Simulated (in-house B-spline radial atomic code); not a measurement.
# Pu²⁶⁺: ionisation energy by several methods

Wanted: one ionisation energy, Pu²⁶⁺ to configuration [Kr] 4d10 4f14 5s2 5p5, up the ladder of functionals.

Method: scalar-relativistic (X2C), several functionals, spin-polarised; spherical all-electron atom at the radial basis limit. Code: in-house B-spline radial atomic code version 1.

### 1 What is computed

| Property | Result |
| --- | --- |
| element | plutonium (Z = 94) |
| charge | +26 |
| electrons | 68 |
| configuration | [Xe] 4f14 |
| nucleus | Fermi, rms radius 5.895 fm |

Outer shells as boxes (Hund's rule):

[Xe] 4f14
```
[Xe] core
4f [↑↓][↑↓][↑↓][↑↓][↑↓][↑↓][↑↓]
```

Where spins are not typed, each open shell is filled with up spins first.

### 2 PBE, a GGA

The run's settings:

```ini
Z = 94
electrons = 68.0
configuration = [Xe] 4f14
hamiltonian = x2c
method = pbe,pbe
spin_polarised = True
nucleus = fermi
rms_radius = 5.8948
mass_number = 244
atomic_mass = 244.064204401
speed_of_light = 137.035999084
```

Results of the run (chosen fields of its result record, rounded):

```text
{
  "status": "converged",
  "scf [iteration, energy, orbital gradient]": [
    [1, -29125.1300207, 5.29],
    [2, -29265.2158859, 2.98],
    [3, -29312.9282146, 0.775],
    [4, -29316.6239953, 0.195],
    [5, -29316.7892902, 0.101],
    [6, -29316.8582918, 0.0074],
    [7, -29316.8584692, 8.08e-05],
    [8, -29316.8584692, 6.06e-06],
    [9, -29316.8584692, 4.02e-08]
  ],
  "energy [hartree]": {"total": -29316.8584692, "kinetic": 36392.6249272, "nuclear": -74425.2318923, "coulomb": 9195.54123393, "xc": -479.792737967},
  "orbitals [hartree, bohr; up spins, the down spins are equal]": [
    ["name", "occ", "eps", "<r>", "<r^2>", "<1/r>", "r_max"],
    ["1s up", 1.0, -4494.6616, 0.012269, 0.00021852, 148.3, 0.0067242],
    ["2s up", 1.0, -867.2752, 0.054432, 0.0035861, 35.615, 0.046497],
    ["2p up", 3.0, -725.94941, 0.051102, 0.0032201, 25.516, 0.03924],
    ["3s up", 1.0, -238.7017, 0.14236, 0.023359, 12.525, 0.13252],
    ["3p up", 3.0, -199.4403, 0.14643, 0.025004, 9.8942, 0.13495],
    ["3d up", 5.0, -163.86424, 0.13435, 0.0211, 8.9125, 0.11074],
    ["4s up", 1.0, -79.091742, 0.30775, 0.10703, 5.28, 0.29433],
    ["4p up", 3.0, -66.097305, 0.33009, 0.12381, 4.3628, 0.31364],
    ["4d up", 5.0, -52.654655, 0.34218, 0.13457, 3.8813, 0.31712],
    ["5s up", 1.0, -34.512567, 0.60641, 0.40975, 2.469, 0.5932],
    ["5p up", 3.0, -29.955544, 0.66003, 0.48655, 2.1168, 0.64613],
    ["4f up", 7.0, -39.003095, 0.33288, 0.12856, 3.5434, 0.27265]
  ],
  "sum_r [bohr^k]": {"-1": 837.2573, "1": 18.79814, "2": 8.276015},
  "ionisation_energy [hartree]": 30.5667023
}
```

Wall time 0.45 s (1 thread, shared host).

The run also solves the next ion with the same method; the record keeps the difference, ionisation_energy.

### 3 LDA (PW92)

Changes to the settings of step 2:

```diff
@@ -4,3 +4,3 @@
 hamiltonian = x2c
-method = pbe,pbe
+method = lda,pw
 spin_polarised = True
```

Result record:

```text
{
  "status": "converged",
  "iterations": 9,
  "energy [hartree]": {"total": -29299.537746, "kinetic": 36350.1238602, "nuclear": -74381.379113, "coulomb": 9194.01410498, "xc": -462.296598169},
  "orbitals [hartree, bohr; up spins, the down spins are equal]": [
    ["name", "occ", "eps", "<r>"],
    ["1s up", 1.0, -4490.6448, 0.01228],
    ["2s up", 1.0, -866.58423, 0.054473],
    ["2p up", 3.0, -725.81141, 0.051114],
    ["3s up", 1.0, -238.51343, 0.14247],
    ["3p up", 3.0, -199.40668, 0.14649],
    ["3d up", 5.0, -163.87783, 0.13437],
    ["4s up", 1.0, -79.009037, 0.30794],
    ["4p up", 3.0, -66.058357, 0.33027],
    ["4d up", 5.0, -52.645628, 0.3423],
    ["5s up", 1.0, -34.528856, 0.60644],
    ["5p up", 3.0, -29.976964, 0.65989],
    ["4f up", 7.0, -39.016266, 0.33288]
  ],
  "sum_r [bohr^k]": {"-1": 836.6688, "1": 18.80097, "2": 8.278282},
  "ionisation_energy [hartree]": 30.5936432
}
```

Wall time 0.42 s (1 thread, shared host).

### 4 TPSS, a meta-GGA

Changes to the settings of step 3:

```diff
@@ -4,3 +4,3 @@
 hamiltonian = x2c
-method = lda,pw
+method = tpss,tpss
 spin_polarised = True
```

Result record:

```text
{
  "status": "converged",
  "iterations": 9,
  "energy [hartree]": {"total": -29315.4242988, "kinetic": 36386.9253264, "nuclear": -74418.6341056, "coulomb": 9194.61931504, "xc": -478.334834617},
  "orbitals [hartree, bohr; up spins, the down spins are equal]": [
    ["name", "occ", "eps", "<r>"],
    ["1s up", 1.0, -4496.7784, 0.012267],
    ["2s up", 1.0, -867.60058, 0.05442],
    ["2p up", 3.0, -726.11675, 0.051096],
    ["3s up", 1.0, -238.85419, 0.14231],
    ["3p up", 3.0, -199.52328, 0.1464],
    ["3d up", 5.0, -163.86384, 0.13437],
    ["4s up", 1.0, -79.19507, 0.30778],
    ["4p up", 3.0, -66.177963, 0.33006],
    ["4d up", 5.0, -52.68415, 0.34223],
    ["5s up", 1.0, -34.529231, 0.60679],
    ["5p up", 3.0, -29.966685, 0.66011],
    ["4f up", 7.0, -38.997832, 0.33295]
  ],
  "sum_r [bohr^k]": {"-1": 837.164, "1": 18.80045, "2": 8.277877},
  "ionisation_energy [hartree]": 30.5736474
}
```

It took 0.8 s on 1 thread, shared host.

Meta-GGA runs start from a PBE run whose iterations are not counted.

### 5 The ladder

| method | rung | total energy (hartree) | ΔSCF (eV) | −ε highest (eV) | ΔSCF less tabulated (eV) |
| --- | --- | --- | --- | --- | --- |
| LDA (PW92) | LDA | -29299.5377 | 832.50 | 815.71 (5p up) | +12.50 |
| PBE | GGA | -29316.8585 | 831.76 | 815.13 (5p up) | +11.76 |
| TPSS | meta-GGA | -29315.4243 | 831.95 | 815.44 (5p up) | +11.95 |

What this shows: Tables give 820 ± 40 eV (tabulated theoretical; NIST Atomic Spectra Database) for the ionisation energy. PBE misses by +11.76 eV, the least, and LDA (PW92) by +12.50 eV (1.5 %), the most. Mean absolute error by rung (exchange-only levels left out): LDA 12.50 eV, GGA 11.76 eV, meta-GGA 11.95 eV. The table's own uncertainty is as large as these misses, so the order means little. All methods miss on the same side by much the same amount, which points to something that they share. Relativistic terms that these runs lack, spin-orbit coupling above all, can be far larger than the gaps between close methods, so the nearest may be so by luck. Spin-orbit coupling is left out. Open shells are averaged (over orientations, and over spins where the run is restricted), while tables refer to the lowest levels.

Members of this set that are not shown: 4 used exact exchange with fractional occupations of an open shell, which is unsound here.

What each method cost (CPU seconds, one thread, shared host; runs marked * also made radial tables):

| method | CPU time | miss (eV) |
| --- | --- | --- |
| LDA (PW92) | 0.42 s | +12.50 |
| PBE | 0.45 s | +11.76 |
| TPSS | 0.8 s | +11.95 |
